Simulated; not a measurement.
# Cs2ScAgBr6: a frozen normal mode

This session takes Cs2ScAgBr6 and sets out to trace the energy along mode 22.

Method: DFT PBEsol, scalar-relativistic, plane waves, PAW.

3 further runs of the same task are left out: 3 set aside as unsound or not needed.

## 1. The structure to begin with

Symmetry: Fm-3m, No. 225, cubic system. The conventional cell has a = 10.846 Å, b = 10.846 Å, c = 10.846 Å, α = 90.00°, β = 90.00°, γ = 90.00°. Around Cs (site symmetry -43m) lie 12 Br at 3.84 Å. Around Sc (site symmetry m-3m) lie 6 Br at 2.63 Å. Ag (site symmetry m-3m) is surrounded by 6 Br at 2.79 Å. Br (site symmetry 4mm) is surrounded by 1 Sc at 2.63 Å and 1 Ag at 2.79 Å.

Structure file:

```cif
data_structure
_symmetry_space_group_name_H-M 'P 1'
_symmetry_Int_Tables_number 1
_cell_length_a 7.6693
_cell_length_b 7.6693
_cell_length_c 7.6693
_cell_angle_alpha 60.000
_cell_angle_beta 60.000
_cell_angle_gamma 60.000
_cell_volume 318.97
loop_
_atom_site_label
_atom_site_type_symbol
_atom_site_fract_x
_atom_site_fract_y
_atom_site_fract_z
_atom_site_occupancy
Cs1 Cs 0.75000 0.75000 0.75000 1
Cs2 Cs 0.25000 0.25000 0.25000 1
Sc1 Sc 0.00000 0.00000 0.00000 1
Ag1 Ag 0.50000 0.50000 0.50000 1
Br1 Br 0.75731 0.24269 0.24269 1
Br2 Br 0.24269 0.24269 0.75731 1
Br3 Br 0.24269 0.75731 0.75731 1
Br4 Br 0.24269 0.75731 0.24269 1
Br5 Br 0.75731 0.24269 0.75731 1
Br6 Br 0.75731 0.75731 0.24269 1
```

It goes back to an entry of the Materials Project, which need not be the stable form.

This cell was relaxed beforehand with the same method: volume 31.90 Å³/atom, gap on the mesh 2.73 eV.

## 2. Zero of energy

The reference gives a free energy of -37239.2040 eV, pressure 0.00 GPa, largest force 0.002 eV/Å and gap on the mesh 2.73 eV. It was computed beforehand with the settings of the runs below.

## 3. Setting up a frozen normal mode

Mode 22 of the phonon run on this cell, counted from the lowest, is frozen in: each atom moves by x times its row below, so x is the largest displacement.

```
atom      ux      uy      uz
 Cs1   0.000   0.000   0.000
 Cs2   0.000   0.000   0.000
 Sc3   0.000   0.000   0.000
 Ag4   0.000   0.000   0.000
 Br5  -0.500   0.000   0.000
 Br6   0.000   0.000  -0.500
 Br7   0.500   0.000   0.000
 Br8   0.000   1.000   0.000
 Br9   0.000  -1.000   0.000
Br10   0.000   0.000   0.500
```

## 4. Point x = -0.300 Å

File input.yaml:

```yaml
crystal:
  lattice:
    - [0.0, 5.4230321776, 5.4230321776]
    - [5.4230321776, 0.0, 5.4230321776]
    - [5.4230321776, 5.4230321776, 0.0]
  atoms:
    - { symbol: Cs, position: [0.75, 0.75, 0.75] }
    - { symbol: Cs, position: [0.25, 0.25, 0.25] }
    - { symbol: Sc, position: [0.0, 0.0, 0.0] }
    - { symbol: Ag, position: [0.5, 0.5, 0.5] }
    - { symbol: Br, position: [0.7434804743, 0.2565195257, 0.2565195257] }
    - { symbol: Br, position: [0.2565195257, 0.2565195257, 0.7434804743] }
    - { symbol: Br, position: [0.2565195257, 0.7434804743, 0.7434804743] }
    - { symbol: Br, position: [0.2150298217, 0.7849701783, 0.2150298217] }
    - { symbol: Br, position: [0.7849701783, 0.2150298217, 0.7849701783] }
    - { symbol: Br, position: [0.7434804743, 0.7434804743, 0.2565195257] }
basis:
  ecutwfc: 420
kpoints:
  mp_grid: { grid: [4, 4, 4] }
hamiltonian:
  xc: pbesol
scf:
  occupations: { method: gaussian, width: 0.05 }
output:
  forces: true
  stress: true
  eigenvalues: true
```

Run with:

```console
> dft run input.yaml --threads 2 --pin off --max-ram 5120MiB --backend cpu --events-out ev --progress --plain --runs-dir out
```

Log, cut to the lines that bear on the results:

```text
Warning: RAYON_NUM_THREADS=2 ignored (pool sized by the plan → 2); use --threads N
[...]
Pseudopotentials: kind: paw
Pseudopotential: Cs, paw, valence charge 9, recommended cutoff 420 eV (normal), Cs.paw
Pseudopotential: Sc, paw, valence charge 11, recommended cutoff 420 eV (normal), Sc.paw
Pseudopotential: Ag, paw, valence charge 19, recommended cutoff 420 eV (normal), Ag.paw
Pseudopotential: Br, paw, valence charge 7, recommended cutoff 420 eV (normal), Br.paw
Functional definition: PBEsol
[...]
Crystal: 10 atoms, lattice volume = 318.975 Å³
Basis set: ecut = 420 eV, 6231 PW (Γ), exchange–correlation on 108×108×108 points (8 copies of the dense FFT grid, shifted against one another)
[...]
E sigma→0 (E₀):  -37238.402609 eV
Fermi energy:    5.806944 eV
[...]
--- Forces (eV/Å), atoms counted from 1 ---
  atom   1  Cs     0.00000000     0.00000000    -0.00000000
  atom   2  Cs     0.00000000     0.00000000     0.00000000
  atom   3  Sc    -0.00000000     0.00000000     0.00000000
  atom   4  Ag     0.00000000    -0.00000000     0.00000000
  atom   5  Br    -0.65520552     0.00000000     0.00000000
  atom   6  Br     0.00000000     0.00000000    -0.65520552
  atom   7  Br     0.65520552     0.00000000     0.00000000
  atom   8  Br     0.00000000     2.59747278     0.00000000
[...]
--- Stress (GPa, compression-positive) ---
        0.026465       0.000000       0.000000
        0.000000       5.603270       0.000000
        0.000000       0.000000       0.026465
  P = ⅓ Tr σ = 1.8854 GPa (18.854 kbar)
--- Band table (eV; the first three rows and the last of 13) ---
[...]
```

Wall time 9.7 s (2 threads of Arm Neoverse V1, shared host); peak memory 0.72 GiB.

## 5. A further run, with the input changed

Edit input.yaml of step 4 so:

```diff
@@ -23,6 +23,8 @@
 scf:
-  occupations: { method: gaussian, width: 0.05 }
+  occupations: { method: fermi_dirac, width: 0.3 }
+  n_extra_bands: 0
+  max_iter: 50
 output:
   forces: true
+  eigenvalues: true
   stress: true
-  eigenvalues: true
```

Run with:

```console
> dft run input.yaml --threads 2 --pin off --max-ram 5120MiB --backend cpu --events-out ev --progress --plain --runs-dir out
```

Log:

```text
Error: inconsistent input (scf.n_extra_bands, scf.occupations.method): n_bands = 45 leaves no empty band above the 45 bands per channel that the deck's 90 electrons occupy, and the occupations search for the Fermi level (a smearing at a finite width, or tetrahedra): a level found among occupied bands alone can fill a metal as an insulator; raise scf.n_extra_bands until at least 46 bands are solved (omitted, it auto-derives to 62) (see scf.n_extra_bands in the input reference)
```

Run time: 0.19 s. Hardware: 2 threads of Arm Neoverse V1, shared host; peak memory 0.093 GiB.

## 6. Why it ended so

The run ended at the input check. Its message: «inconsistent input (scf.n_extra_bands, scf.occupations.method): n_bands = 45 leaves no empty band above the 45 bands per channel that the deck's 90 electrons occupy ...»

Look at the input: scf.occupations.method is fermi_dirac; scf.occupations.width is 0.3; scf.n_extra_bands is 0. There are no spare bands for the search of the Fermi level.

What to do: delete scf.n_extra_bands (the default then holds) and set scf.occupations.method to gaussian and scf.occupations.width to 0.05.

## 7. x = 0.225 Å

File input.yaml:

```yaml
crystal:
  lattice:
    - [0.0, 5.4230321776, 5.4230321776]
    - [5.4230321776, 0.0, 5.4230321776]
    - [5.4230321776, 5.4230321776, 0.0]
  atoms:
    - { symbol: Cs, position: [0.75, 0.75, 0.75] }
    - { symbol: Cs, position: [0.25, 0.25, 0.25] }
    - { symbol: Sc, position: [0.0, 0.0, 0.0] }
    - { symbol: Ag, position: [0.5, 0.5, 0.5] }
    - { symbol: Br, position: [0.7676828016, 0.2323171984, 0.2323171984] }
    - { symbol: Br, position: [0.2323171984, 0.2323171984, 0.7676828016] }
    - { symbol: Br, position: [0.2323171984, 0.7676828016, 0.7676828016] }
    - { symbol: Br, position: [0.2634344764, 0.7365655236, 0.2634344764] }
    - { symbol: Br, position: [0.7365655236, 0.2634344764, 0.7365655236] }
    - { symbol: Br, position: [0.7676828016, 0.7676828016, 0.2323171984] }
basis:
  ecutwfc: 420
kpoints:
  mp_grid: { grid: [4, 4, 4] }
hamiltonian:
  xc: pbesol
scf:
  occupations: { method: gaussian, width: 0.05 }
output:
  forces: true
  stress: true
  eigenvalues: true
```

Run with:

```console
> dft run input.yaml --threads 2 --pin off --max-ram 5120MiB --backend cpu --events-out ev --progress --plain --runs-dir out
```

Log, cut to the lines that bear on the results:

```text
[...]
SCF converged after 8 iterations
Free energy (F): -37238.901825 eV
[...]
E sigma→0 (E₀):  -37238.901825 eV
Fermi energy:    5.658152 eV
[...]
--- Forces (eV/Å), atoms counted from 1 ---
  atom   1  Cs    -0.00000000     0.00000000    -0.00000000
  atom   2  Cs     0.00000000     0.00000000     0.00000000
  atom   3  Sc     0.00000000    -0.00000000     0.00000000
  atom   4  Ag     0.00000000     0.00000000     0.00000000
  atom   5  Br     0.59221221     0.00000000     0.00000000
  atom   6  Br     0.00000000     0.00000000     0.59221221
  atom   7  Br    -0.59221221     0.00000000     0.00000000
  atom   8  Br     0.00000000    -0.78667451     0.00000000
[...]
--- Stress (GPa, compression-positive) ---
        1.645495       0.000000       0.000000
        0.000000      -0.364874       0.000000
        0.000000       0.000000       1.645495
  P = ⅓ Tr σ = 0.9754 GPa (9.754 kbar)
--- Band table (eV; the first three rows and the last of 13) ---
[...]
```

Wall time 9.3 s (2 threads of Arm Neoverse V1, shared host); peak memory 0.72 GiB.

## 8. x = -0.150 Å

File input.yaml:

```yaml
crystal:
  lattice:
    - [0.0, 5.4230321776, 5.4230321776]
    - [5.4230321776, 0.0, 5.4230321776]
    - [5.4230321776, 5.4230321776, 0.0]
  atoms:
    - { symbol: Cs, position: [0.75, 0.75, 0.75] }
    - { symbol: Cs, position: [0.25, 0.25, 0.25] }
    - { symbol: Sc, position: [0.0, 0.0, 0.0] }
    - { symbol: Ag, position: [0.5, 0.5, 0.5] }
    - { symbol: Br, position: [0.7503954249, 0.2496045751, 0.2496045751] }
    - { symbol: Br, position: [0.2496045751, 0.2496045751, 0.7503954249] }
    - { symbol: Br, position: [0.2496045751, 0.7503954249, 0.7503954249] }
    - { symbol: Br, position: [0.2288597231, 0.7711402769, 0.2288597231] }
    - { symbol: Br, position: [0.7711402769, 0.2288597231, 0.7711402769] }
    - { symbol: Br, position: [0.7503954249, 0.7503954249, 0.2496045751] }
basis:
  ecutwfc: 420
kpoints:
  mp_grid: { grid: [4, 4, 4] }
hamiltonian:
  xc: pbesol
scf:
  occupations: { method: gaussian, width: 0.05 }
output:
  forces: true
  stress: true
  eigenvalues: true
  write_density: true
  write_potential: true
  elf: true
  volumetric_format: npy
```

Run with:

```console
> dft run input.yaml --threads 2 --pin off --max-ram 5120MiB --backend cpu --events-out ev --progress --plain --runs-dir out
```

Log, cut to the lines that bear on the results:

```text
[...]
SCF converged after 7 iterations
Free energy (F): -37239.039735 eV
[...]
E sigma→0 (E₀):  -37239.039735 eV
Fermi energy:    5.631075 eV
[...]
--- Forces (eV/Å), atoms counted from 1 ---
  atom   1  Cs     0.00000000     0.00000000     0.00000000
  atom   2  Cs     0.00000000     0.00000000     0.00000000
  atom   3  Sc    -0.00000000     0.00000000     0.00000000
  atom   4  Ag     0.00000000    -0.00000000    -0.00000000
  atom   5  Br    -0.30866577     0.00000000     0.00000000
  atom   6  Br     0.00000000     0.00000000    -0.30866577
  atom   7  Br     0.30866577    -0.00000000     0.00000000
  atom   8  Br     0.00000000     0.88280624     0.00000000
[...]
--- Stress (GPa, compression-positive) ---
       -0.278342       0.000000       0.000000
       -0.000000       1.901372       0.000000
        0.000000       0.000000      -0.278342
  P = ⅓ Tr σ = 0.4482 GPa (4.482 kbar)
--- Band table (eV; the first three rows and the last of 13) ---
[...]
```

It took 12 s on 2 threads of Arm Neoverse V1, shared host; peak memory 0.71 GiB.

Axes a, b and c in the maps are those of this run's conventional cell (a, b, c = 7.669, 7.669, 10.846 Å).

Density in a lattice plane of the grid's cell (edges 7.67 and 10.85 Å, at 0.000 of the third edge), which holds Cs and Sc and Ag and Br.

Ten even steps from '0' (0.01 e/Å³) to '9' (19.70 e/Å³):
```
2000000000000000
0000000000000000
0000000000000000
0000000000000000
0000000000000000
0000000000000000
0000000000000000
0000000000000000
3100000000000001
9400000000000004
3100000000000001
0000000000000000
0000000000000000
0000000000000000
0000000000000000
0000000000000000
0000000000000000
0000000000000000
2000000000000000
3200000000000002
```
Columns run along the first of these edges and rows up along the second, over one cell in 16 and 20 even steps from the bottom left corner. Atoms in the plane (fractional): Cs at (0.50, 0.25), Cs at (0.50, 0.75), Sc at (0.00, 0.00), Ag at (0.00, 0.50), Br at (0.00, 0.23), Br at (0.00, 0.77).

ELF in the same plane.

Ten even steps from '0' (0.00) to '9' (0.89):
```
8700000000000007
3210000232000012
9972006999600279
0696039969930696
0596059404950695
9983049969940389
4320006999600023
2110000232000011
6520000000000025
9731000000000137
6520000000000025
2110000232000011
4320006999600023
9983049969940389
0596059404950695
0696039969930696
9972006999600279
3210000232000012
8700000000000007
0720000000000027
```
Columns run along the first of these edges and rows up along the second, over one cell in 16 and 20 even steps from the bottom left corner. Atoms in the plane (fractional): Cs at (0.50, 0.25), Cs at (0.50, 0.75), Sc at (0.00, 0.00), Ag at (0.00, 0.50), Br at (0.00, 0.23), Br at (0.00, 0.77).

Both are smooth fields of the valence electrons: close to the nuclei they are not physical.

Maxima of ELF outside the ion cores: 0.90 in the shell around Br, 0.8 Å from Br.

(Continued in part 2 of 4.)
